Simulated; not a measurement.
# Pt on Au (Gold) (100), part 3 of 4

Aim: for Au (Gold), cut and relax a (100) slab, then find where and how strongly Pt adsorbs.

DFT PBE, scalar-relativistic, plane waves, PAW. Earlier steps stand in the parts before.

## 5. Start: Pt, bridge (Au-Au)

The COD entry's cell or inner coordinates are ideal or old and differ from later refinements, so a difference from it is no clean test against experiment.

File input.yaml:

```yaml
crystal:
  lattice:
    - [2.940230095, 0.0, 0.0]
    - [0.0, 2.940230095, 0.0]
    - [0.0, 0.0, 25.2371699152]
  atoms:
    - { symbol: Au, position: [0.5, 0.5, 0.3368048013] }
    - { symbol: Au, position: [0.0, 0.0, 0.4191855376] }
    - { symbol: Au, position: [0.5, 0.5, 0.5011228374] }
    - { symbol: Au, position: [0.0, 0.0, 0.5818741728] }
    - { symbol: Pt, position: [0.0, 0.5, 0.6730095896] }
basis:
  ecutwfc: 420
kpoints:
  mp_grid: { grid: [10, 10, 1] }
hamiltonian:
  xc: pbe
scf:
  occupations: { method: gaussian, width: 0.1 }
output:
  forces: true
  eigenvalues: true
  write_density: true
  write_potential: true
  elf: true
  volumetric_format: npy
relax:
  adjacent_minimum: "off"
  f_tol: 0.03
  max_steps: 70
  constraints: [{ sites: [0, 1] }]
efield:
  axis: 3
  dipole_correction: true
```

The run is started by

```bash
> dft run input.yaml --threads 2 --pin off --max-ram 5120MiB --backend cpu --events-out ev --progress --plain --runs-dir out
```

Log:

```text
Warning: RAYON_NUM_THREADS=2 ignored (pool sized by the plan → 2); use --threads N
Engine: dft, x86_64-unknown-linux-gnu
Pseudopotentials: kind: paw
Pseudopotential: Au, paw, valence charge 19, recommended cutoff 420 eV (normal), Au.paw
Pseudopotential: Pt, paw, valence charge 18, recommended cutoff 420 eV (normal), Pt.paw
Functional definition: PBE
  parameter kappa = 0.804
  parameter beta = 0.06672455060314922
  exchange = pbe_x(kappa = kappa, mu = beta*pi^2/3)
  correlation = pbe_c(beta = beta)
Crystal: 5 atoms, lattice volume = 218.174 Å³
Basis set: ecut = 420 eV, 4177 PW (Γ), exchange–correlation on 40×40×360 points (8 copies of the dense FFT grid, shifted against one another)
Bands: 57, of which v1, the nominal top of the filled ones, is band 47 counted from 1 (46 counted from 0)
Symmetry: 4 space group operations
Space group: Pmm2 (ITA 25), of the structure as read, at distance tolerance 6.0e-5 Å
k-points: 36 of 100
Non-local potential: Au, projectors of the file, l = 0: 3, l = 1: 2, l = 2: 2, l = 3: 1
Non-local potential: Pt, projectors of the file, l = 0: 3, l = 1: 2, l = 2: 2, l = 3: 1
PAW form: soft (Blöchl's): semilocal exchange-correlation on the pseudo side does not see the compensation charge
PAW one-centre angular grid: Au, 590 points (default); XC on 64 Gauss nodes
PAW one-centre angular grid: Pt, 590 points (default); XC on 64 Gauss nodes
Initial density: superposition of atomic densities (neutral atoms: chi_scale 0, normalization atom), corrected by the library's trained network
Initial wavefunctions: pseudopotential atomic-orbital guess
Functional: x = pbe(κ = 0.804, μ = 0.2195149727645171), c = pbe(β = 0.06672455060314922)
SCF iter   1: F=—  HF=-65118.380686 eV  |F-HF|=—  |Δ(HF+E_count)|=         —  Δρ=6.31e-3  dr2=9.47e-1  ethr=1.77e-3  p=-0.024 e·Å  D=-1.96e-2 V/Å  ΔV_dip=0.50 eV  dr2_dipole=2.33e-1  V_vac-E_F(+/−)=5.38/4.88 eV  ⟨swp⟩=7.7  Hψ=8617  notcnv=0  defer=37
efield: sawtooth ramp at fractional position 0.9549 (placed from the atoms, in the widest stretch of the axis that holds none; the zero of the levels goes with the place), width 0.1000; the density the first Hamiltonian is built on has a dipole p = -0.024 e·Å; the dipole correction subtracts the counter field D = -1.96e-2 V/Å, which shifts the + side's vacuum level by +0.50 eV against the − side's; the planar-averaged density in the ramp window peaks in size at 4.0e-5 e/Å³
preconditioner: auto → LDOS  [metal: Δε(μ)=0.040 eV  Ē_g=8.264 eV  σ=0.100 eV  W_gap=0.21  n_scr=54 (ndim 8)  ℏωp=18.5 eV  f_vac=0.534  D(μ)=2.85/eV (n_scr^D=12)  β→1.0]
SCF iter   2: F=—  HF=-65118.366362 eV  |F-HF|=—  |Δ(HF+E_count)|=   1.43e-2  Δρ=4.86e-3  dr2=1.52e-1  ethr=1.01e-3  p=-0.025 e·Å  D=-2.05e-2 V/Å  ΔV_dip=0.52 eV  dr2_dipole=4.04e-2  V_vac-E_F(+/−)=5.65/5.13 eV  ⟨swp⟩=2.3  Hψ=2608  notcnv=0  defer=135
SCF iter   3: F=—  HF=-65118.356056 eV  |F-HF|=—  |Δ(HF+E_count)|=   1.03e-2  Δρ=9.39e-4  dr2=4.01e-3  ethr=1.61e-4  p=-0.022 e·Å  D=-1.85e-2 V/Å  ΔV_dip=0.47 eV  dr2_dipole=1.04e-3  V_vac-E_F(+/−)=5.54/5.08 eV  ⟨swp⟩=2.0  Hψ=2105  notcnv=0  defer=135
SCF iter   4: F=—  HF=-65118.356590 eV  |F-HF|=—  |Δ(HF+E_count)|=   5.34e-4  Δρ=3.88e-4  dr2=9.44e-4  ethr=4.27e-6  p=-0.023 e·Å  D=-1.90e-2 V/Å  ΔV_dip=0.48 eV  dr2_dipole=2.43e-5  V_vac-E_F(+/−)=5.56/5.08 eV  ⟨swp⟩=2.2  Hψ=3169  notcnv=0  defer=134
SCF iter   5: F=—  HF=-65118.356429 eV  |F-HF|=—  |Δ(HF+E_count)|=   1.61e-4  Δρ=1.19e-4  dr2=3.59e-5  ethr=1.00e-6  p=-0.023 e·Å  D=-1.87e-2 V/Å  ΔV_dip=0.47 eV  dr2_dipole=1.67e-6  V_vac-E_F(+/−)=5.57/5.10 eV  ⟨swp⟩=2.0  Hψ=2882  notcnv=0  defer=129
SCF iter   6: F=-65118.356427 eV  HF=-65118.356437 eV  |F-HF|=9.69e-6  |Δ(HF+E_count)|=   7.71e-6  Δρ=3.57e-5  dr2=9.42e-6  ethr=2.39e-8  p=-0.023 e·Å  D=-1.87e-2 V/Å  ΔV_dip=0.47 eV  dr2_dipole=3.56e-6  V_vac-E_F(+/−)=5.57/5.10 eV  ⟨swp⟩=23.0  Hψ=21062  notcnv=0
SCF 1 converged in 6 iterations: F = -65118.356427 eV  dr2 = 9.42e-6
  Residual-converged pass: ⟨swp⟩=1.0  Hψ=2196  notcnv=0  max |occ|·‖R‖ = 7.0e-9 eV (tolerance 1.0e-8 eV)  dr2=9.42e-6  dr2_onsite=1.65e-7  max |Δocc| = 1.2e-10
relax step   1: F+E_penalty+E_count = -65118.35642691 eV  Δ(F+E_penalty+E_count) = +0.000e0 eV  max|allowed force component| = 9.155e-2 eV/Å  Δτ_max = 0.0000 Å  (6 SCF iters, dr2 threshold 2.25e-5 eV, accepted)
Initial density: handed on by an earlier stage of this run
Initial wavefunctions: those handed on with the density
iter 1 solved again at ethr=3.57e-5 eV; its pass at ethr=3.10e-3 eV (dr2=3.35e-2 eV) is discarded
SCF iter   1: F=—  HF=-65118.362230 eV  |F-HF|=—  |Δ(HF+E_count)|=         —  Δρ=5.04e-3  dr2=3.06e-2  ethr=3.57e-5  p=-0.023 e·Å  D=-1.87e-2 V/Å  ΔV_dip=0.47 eV  dr2_dipole=3.31e-3  V_vac-E_F(+/−)=5.59/5.12 eV  ⟨swp⟩=2.0  Hψ=7597  notcnv=0  defer=136
efield: sawtooth ramp at fractional position 0.9549 (handed on by an earlier solve), width 0.1000; the density the first Hamiltonian is built on has a dipole p = -0.023 e·Å; the dipole correction subtracts the counter field D = -1.87e-2 V/Å, which shifts the + side's vacuum level by +0.47 eV against the − side's; the planar-averaged density in the ramp window peaks in size at 2.2e-5 e/Å³
preconditioner: auto → LDOS  [metal: Δε(μ)=0.035 eV  Ē_g=8.301 eV  σ=0.100 eV  W_gap=0.19  n_scr=54 (ndim 8)  ℏωp=18.5 eV  f_vac=0.532  D(μ)=3.15/eV (n_scr^D=12)  β→1.0]
SCF iter   2: F=—  HF=-65118.359829 eV  |F-HF|=—  |Δ(HF+E_count)|=   2.40e-3  Δρ=1.97e-3  dr2=1.74e-2  ethr=3.25e-5  p=-0.021 e·Å  D=-1.76e-2 V/Å  ΔV_dip=0.44 eV  dr2_dipole=2.86e-3  V_vac-E_F(+/−)=5.55/5.10 eV  ⟨swp⟩=2.1  Hψ=3290  notcnv=0  defer=136
SCF iter   3: F=—  HF=-65118.356237 eV  |F-HF|=—  |Δ(HF+E_count)|=   3.59e-3  Δρ=5.38e-4  dr2=8.42e-4  ethr=1.85e-5  p=-0.023 e·Å  D=-1.92e-2 V/Å  ΔV_dip=0.48 eV  dr2_dipole=7.84e-5  V_vac-E_F(+/−)=5.59/5.10 eV  ⟨swp⟩=2.0  Hψ=3261  notcnv=0  defer=136
SCF iter   4: F=—  HF=-65118.356116 eV  |F-HF|=—  |Δ(HF+E_count)|=   1.21e-4  Δρ=2.02e-4  dr2=1.85e-4  ethr=8.96e-7  p=-0.023 e·Å  D=-1.92e-2 V/Å  ΔV_dip=0.48 eV  dr2_dipole=1.33e-6  V_vac-E_F(+/−)=5.59/5.10 eV  ⟨swp⟩=2.2  Hψ=3300  notcnv=0  defer=136
SCF iter   5: F=—  HF=-65118.356086 eV  |F-HF|=—  |Δ(HF+E_count)|=   3.01e-5  Δρ=3.74e-5  dr2=5.33e-6  ethr=1.96e-7  p=-0.023 e·Å  D=-1.90e-2 V/Å  ΔV_dip=0.48 eV  dr2_dipole=2.35e-7  V_vac-E_F(+/−)=5.58/5.10 eV  ⟨swp⟩=2.1  Hψ=2920  notcnv=0  defer=136
SCF iter   6: F=—  HF=-65118.355763 eV  |F-HF|=—  |Δ(HF+E_count)|=   3.23e-4  Δρ=1.40e-5  dr2=4.68e-7  ethr=5.67e-9  p=-0.023 e·Å  D=-1.90e-2 V/Å  ΔV_dip=0.48 eV  dr2_dipole=6.77e-9  V_vac-E_F(+/−)=5.58/5.10 eV  ⟨swp⟩=3.0  Hψ=3293  notcnv=0  defer=136
iter 7 did not close the SCF: its close was put off until two iterations running show no level that it waits for move by more than its bar (scf_convergence_deferred on its scf_iter line)
SCF iter   7: F=-65118.355765 eV  HF=-65118.355764 eV  |F-HF|=2.18e-7  |Δ(HF+E_count)|=   1.18e-6  Δρ=4.88e-6  dr2=8.95e-8  ethr=1.06e-10  p=-0.023 e·Å  D=-1.90e-2 V/Å  ΔV_dip=0.48 eV  dr2_dipole=2.71e-10  V_vac-E_F(+/−)=5.58/5.10 eV  ⟨swp⟩=20.2  Hψ=17610  notcnv=0
iter 8 did not close the SCF: its close was put off until two iterations running show no level that it waits for move by more than its bar (scf_convergence_deferred on its scf_iter line)
SCF iter   8: F=-65118.355765 eV  HF=-65118.355765 eV  |F-HF|=1.15e-8  |Δ(HF+E_count)|=   2.56e-7  Δρ=1.54e-6  dr2=8.90e-9  ethr=9.52e-11  p=-0.023 e·Å  D=-1.90e-2 V/Å  ΔV_dip=0.48 eV  dr2_dipole=1.26e-9  V_vac-E_F(+/−)=5.58/5.10 eV  ⟨swp⟩=11.4  Hψ=14805  notcnv=0
SCF iter   9: F=-65118.355765 eV  HF=-65118.355765 eV  |F-HF|=6.58e-9  |Δ(HF+E_count)|=   1.14e-8  Δρ=4.08e-7  dr2=4.70e-10  ethr=9.46e-12  p=-0.023 e·Å  D=-1.90e-2 V/Å  ΔV_dip=0.48 eV  dr2_dipole=3.73e-11  V_vac-E_F(+/−)=5.58/5.10 eV  ⟨swp⟩=8.7  Hψ=13447  notcnv=0
SCF 2 converged in 9 iterations: F = -65118.355765 eV  dr2 = 4.70e-10
relax step   2: F+E_penalty+E_count = -65118.35576472 eV  Δ(F+E_penalty+E_count) = +6.622e-4 eV  max|allowed force component| = 1.192e-1 eV/Å  Δτ_max = 0.0868 Å  (9 SCF iters, rejected (line search))
SCF iter   1: F=—  HF=-65118.360378 eV  |F-HF|=—  |Δ(HF+E_count)|=         —  Δρ=2.59e-3  dr2=1.06e-2  ethr=8.40e-5  p=-0.023 e·Å  D=-1.90e-2 V/Å  ΔV_dip=0.48 eV  dr2_dipole=2.15e-3  V_vac-E_F(+/−)=5.57/5.09 eV  ⟨swp⟩=4.0  Hψ=4525  notcnv=0  defer=132
efield: sawtooth ramp at fractional position 0.9549 (handed on by an earlier solve), width 0.1000; the density the first Hamiltonian is built on has a dipole p = -0.023 e·Å; the dipole correction subtracts the counter field D = -1.90e-2 V/Å, which shifts the + side's vacuum level by +0.48 eV against the − side's; the planar-averaged density in the ramp window peaks in size at 1.9e-5 e/Å³
preconditioner: auto → LDOS  [metal: Δε(μ)=0.042 eV  Ē_g=8.336 eV  σ=0.100 eV  W_gap=0.23  n_scr=54 (ndim 8)  ℏωp=18.5 eV  f_vac=0.533  D(μ)=3.49/eV (n_scr^D=12)  β→1.0]
SCF iter   2: F=—  HF=-65118.359539 eV  |F-HF|=—  |Δ(HF+E_count)|=   8.39e-4  Δρ=9.54e-4  dr2=5.10e-3  ethr=1.13e-5  p=-0.024 e·Å  D=-1.96e-2 V/Å  ΔV_dip=0.49 eV  dr2_dipole=1.02e-3  V_vac-E_F(+/−)=5.60/5.10 eV  ⟨swp⟩=2.1  Hψ=3720  notcnv=0  defer=131
SCF iter   3: F=—  HF=-65118.358688 eV  |F-HF|=—  |Δ(HF+E_count)|=   8.51e-4  Δρ=3.61e-4  dr2=3.61e-4  ethr=5.43e-6  p=-0.022 e·Å  D=-1.85e-2 V/Å  ΔV_dip=0.47 eV  dr2_dipole=5.07e-7  V_vac-E_F(+/−)=5.57/5.10 eV  ⟨swp⟩=2.0  Hψ=3257  notcnv=0  defer=131
SCF iter   4: F=—  HF=-65118.358598 eV  |F-HF|=—  |Δ(HF+E_count)|=   8.95e-5  Δρ=7.77e-5  dr2=2.55e-5  ethr=3.84e-7  p=-0.023 e·Å  D=-1.87e-2 V/Å  ΔV_dip=0.47 eV  dr2_dipole=5.87e-9  V_vac-E_F(+/−)=5.58/5.10 eV  ⟨swp⟩=3.0  Hψ=3680  notcnv=0  defer=131
SCF iter   5: F=—  HF=-65118.358271 eV  |F-HF|=—  |Δ(HF+E_count)|=   3.28e-4  Δρ=1.89e-5  dr2=2.21e-6  ethr=2.71e-8  p=-0.023 e·Å  D=-1.88e-2 V/Å  ΔV_dip=0.48 eV  dr2_dipole=2.97e-7  V_vac-E_F(+/−)=5.58/5.10 eV  ⟨swp⟩=2.3  Hψ=3086  notcnv=0  defer=131
SCF iter   6: F=—  HF=-65118.358272 eV  |F-HF|=—  |Δ(HF+E_count)|=   1.08e-6  Δρ=8.07e-6  dr2=2.54e-7  ethr=2.35e-9  p=-0.023 e·Å  D=-1.88e-2 V/Å  ΔV_dip=0.48 eV  dr2_dipole=1.12e-8  V_vac-E_F(+/−)=5.58/5.10 eV  ⟨swp⟩=2.1  Hψ=2711  notcnv=0  defer=131
iter 7 did not close the SCF: its close was put off until two iterations running show no level that it waits for move by more than its bar (scf_convergence_deferred on its scf_iter line)
SCF iter   7: F=-65118.358272 eV  HF=-65118.358272 eV  |F-HF|=7.51e-8  |Δ(HF+E_count)|=   5.60e-7  Δρ=2.59e-6  dr2=4.47e-8  ethr=1.06e-10  p=-0.023 e·Å  D=-1.88e-2 V/Å  ΔV_dip=0.48 eV  dr2_dipole=1.63e-10  V_vac-E_F(+/−)=5.58/5.10 eV  ⟨swp⟩=18.6  Hψ=16652  notcnv=0
iter 8 did not close the SCF: its close was put off until two iterations running show no level that it waits for move by more than its bar (scf_convergence_deferred on its scf_iter line)
SCF iter   8: F=-65118.358273 eV  HF=-65118.358273 eV  |F-HF|=8.16e-9  |Δ(HF+E_count)|=   1.01e-7  Δρ=7.98e-7  dr2=2.46e-9  ethr=4.75e-11  p=-0.023 e·Å  D=-1.88e-2 V/Å  ΔV_dip=0.48 eV  dr2_dipole=2.34e-10  V_vac-E_F(+/−)=5.58/5.10 eV  ⟨swp⟩=10.9  Hψ=14276  notcnv=0
SCF iter   9: F=-65118.358273 eV  HF=-65118.358273 eV  |F-HF|=3.06e-9  |Δ(HF+E_count)|=   7.00e-9  Δρ=2.31e-7  dr2=1.55e-10  ethr=2.61e-12  p=-0.023 e·Å  D=-1.88e-2 V/Å  ΔV_dip=0.48 eV  dr2_dipole=1.41e-11  V_vac-E_F(+/−)=5.58/5.10 eV  ⟨swp⟩=8.1  Hψ=12782  notcnv=0
SCF 3 converged in 9 iterations: F = -65118.358273 eV  dr2 = 1.55e-10
relax step   3: F+E_penalty+E_count = -65118.35827253 eV  Δ(F+E_penalty+E_count) = -1.846e-3 eV  max|allowed force component| = 3.017e-3 eV/Å  Δτ_max = 0.0430 Å  (9 SCF iters, accepted)
SCF converged after 9 iterations
Free energy (F): -65118.358273 eV
Harris-Foulkes:  -65118.358273 eV  (|F-HF|=3.06e-9)
Internal energy: -65118.341158 eV  (E = F + TS)
E sigma→0 (E₀):  -65118.349716 eV
Entropy (-TS):   -0.017114 eV (-3.423 meV/atom)
Fermi energy:    4.623221 eV
Dipole field:    D = -0.018850 V/Å  (p = -0.022728 e·Å, saw-weighted, corrected)
Work function:   Φ+ = 5.5800 eV   Φ− = 5.1042 eV
Levels:          The Fermi level and band energies are counted from a zero that moves with the ramp; work functions are not
--- Per-component energies (eV) ---
  E_band       = -2443.368085
  E_kinetic    = 3050.024743
  E_local      = -143660.287754  (includes V_loc(G=0)·N_el)
  E_nonlocal   = 499.634950
  E_hartree    = 70399.839350
  E_xc         = -1167.931608
  E_vxc        = -1395.478692  (∫ρ·V_xc dr)
  E_paw        = -48282.014678  (= ΣΔE_a)
  E_vpaw       = -1736.785508  (= ΣTr[D̂ρ^β])
  E_aug_tail   = 0.005806  (compensation charges beyond the density's cutoff)
  E_efield     = 0.000214  (sawtooth field / dipole correction)
  E_vefield    = -0.159546  (∫n·V_field dr)
  E_ewald      = 54042.387818
  E_smearing   = -0.017114  (= −TS)
  E_closure    = -0.000000  (closes the sum)
  Σ components = -65118.358273   (vs F -65118.358273, Δ=0.00e0)
--- Forces (eV/Å), atoms counted from 1 ---
  atom   1  Au     0.00000000     0.00000000     0.08051304
  atom   2  Au     0.00000000     0.00000000    -0.08134767
  atom   3  Au     0.00000000     0.00000000     0.00123508
  atom   4  Au     0.00000000     0.00000000     0.00261612
  atom   5  Pt     0.00000000     0.00000000    -0.00301671
  max |Σ_I F_I| component: 1.38e-7 eV/Å
--- Band table (eV; the first three rows and the last of 36) ---
  k-point 0: bands = ["-100.5817", "-100.5735", "-100.2640", "-100.1115", "-92.3962", "-52.0741", "-52.0114", "-52.0054", "-51.9915", "-51.9757", "-51.9699", "-51.7476", "-51.6780", "-51.6203", "-51.5438", "-51.5422", "-51.5195", "-46.6615", "-46.5643", "-46.5347", "-4.1021", "-2.7554", "-1.6754", "-1.4271", "-1.3936", "-0.8158", "-0.5947", "-0.1656", "0.1912", "0.5167", "0.5512", "1.0743", "1.1649", "1.2991", "1.4674", "1.5162", "1.8006", "2.0184", "2.0286", "2.1937", "2.2067", "2.6578", "2.7836", "2.7863", "2.8404", "3.0584", "4.3238", "4.4613", "4.7647", "4.9820", "6.2857", "9.5549", "10.1349", "10.5981", "12.0233", "12.3016", "14.3023"]
  k-point 1: bands = ["-100.5813", "-100.5733", "-100.2637", "-100.1113", "-92.3957", "-52.0723", "-52.0187", "-52.0099", "-51.9878", "-51.9785", "-51.9758", "-51.7470", "-51.6867", "-51.6197", "-51.5525", "-51.5416", "-51.5188", "-46.6738", "-46.5633", "-46.5337", "-3.8902", "-2.5722", "-1.5237", "-1.3016", "-1.2482", "-0.7190", "-0.4233", "-0.1112", "0.2638", "0.4720", "0.5872", "0.8605", "1.0849", "1.2090", "1.4468", "1.6817", "1.7605", "1.8080", "1.8750", "2.1533", "2.4262", "2.4839", "2.5737", "2.6850", "2.9077", "3.4828", "4.0848", "4.3374", "4.6478", "5.4689", "6.9062", "9.7094", "10.3099", "10.7103", "12.1766", "12.2136", "13.9636"]
  k-point 2: bands = ["-100.5802", "-100.5728", "-100.2629", "-100.1105", "-92.3946", "-52.0691", "-52.0445", "-52.0056", "-52.0010", "-51.9858", "-51.9761", "-51.7455", "-51.7091", "-51.6182", "-51.5751", "-51.5400", "-51.5171", "-46.7060", "-46.5609", "-46.5310", "-3.3041", "-2.1535", "-1.2745", "-1.0942", "-0.8211", "-0.2635", "-0.1563", "0.1524", "0.4314", "0.5222", "0.6496", "0.6661", "0.8092", "0.9914", "1.4001", "1.4973", "1.5295", "1.7517", "1.8635", "2.2598", "2.3466", "2.3759", "2.6459", "2.6660", "2.8904", "3.6197", "4.3317", "4.3377", "4.3965", "6.3586", "8.1553", "10.0079", "10.6724", "10.8651", "11.6201", "12.3416", "13.0618"]
  k-point 35: bands = ["-100.5745", "-100.5688", "-100.2581", "-100.1056", "-92.3870", "-52.1017", "-52.1005", "-52.0510", "-52.0496", "-52.0153", "-52.0085", "-51.7617", "-51.7385", "-51.7025", "-51.6272", "-51.6256", "-51.5076", "-46.7777", "-46.6791", "-46.5134", "-1.5757", "-1.5484", "-1.3037", "-1.2739", "-0.7076", "-0.5726", "-0.4441", "-0.3384", "0.7781", "0.8142", "0.9291", "1.6628", "1.9614", "2.1851", "2.2944", "2.5384", "2.6442", "3.0156", "3.0286", "3.0393", "3.3149", "3.4520", "3.6352", "4.1624", "5.6457", "6.9363", "7.0173", "9.0248", "9.0893", "9.2104", "9.4764", "9.5905", "10.0304", "10.4352", "11.2695", "11.4652", "11.6775"]
--- Relaxed structure (3 steps of the walk, 2 accepted, 0 SCFs on fresh bases) ---
  F+E_penalty+E_count = -65118.35827253 eV   max|allowed force component| = 3.017e-3 eV/Å
  atoms:
    - { symbol: Au, position: [0.49999999999999994, 0.49999999999999994, 0.33680480129999996] }
    - { symbol: Au, position: [0.0, 0.0, 0.4191855376] }
    - { symbol: Au, position: [0.49999999999999994, 0.49999999999999994, 0.5016087354990576] }
    - { symbol: Au, position: [0.0, 0.0, 0.5834609032315284] }
    - { symbol: Pt, position: [0.0, 0.49999999999999994, 0.6747144126563444] }
```

Wall time 62 s (2 threads of Intel Xeon Platinum 8488C (Sapphire Rapids), shared host); peak memory 0.69 GiB.

The steps of the relaxation:

| step | E - E(step 1) (eV/cell) | largest force component (eV/Å) |
| --- | --- | --- |
| 1 | 0.0000 | 0.0916 |
| 2 | 0.0007 | 0.1192 |
| 3 | -0.0018 | 0.0030 |

Step 1 is the start. Step 2 was tried and not accepted.

From the log: work function 5.58 eV (top face), 5.10 eV (bottom face); dipole along +c -0.023 e·Å per cell.

Density in a lattice plane of the grid's cell (edges 2.94 and 25.24 Å, at 0.500 of the third edge), which holds Au and Pt.

Ten even steps from ' ' (0.00 e/Å³) to '@' (13.59 e/Å³):
```
            
            
            
            
            
--..      ..
--..      ..
            
            
    ++@@++  
            
            
    ==##==  
            
            
            
            
            
            
            
```
Columns run along the first of these edges and rows up along the second, over one cell in 6 and 20 even steps from the bottom left corner. Atoms in the plane (fractional): Au at (0.50, 0.34), Au at (0.50, 0.50), Pt at (0.00, 0.67).

ELF in the same plane.

Ten even steps from '0' (0.00) to '9' (0.74):
```
000000
000000
000000
000000
110001
774347
763236
221012
222322
247974
222222
221112
247874
234543
000100
000000
000000
000000
000000
000000
```
Columns run along the first of these edges and rows up along the second, over one cell in 6 and 20 even steps from the bottom left corner. Atoms in the plane (fractional): Au at (0.50, 0.34), Au at (0.50, 0.50), Pt at (0.00, 0.67).

Both are smooth fields of the valence electrons: close to the nuclei they are not physical.

[end of part 3 of 4]
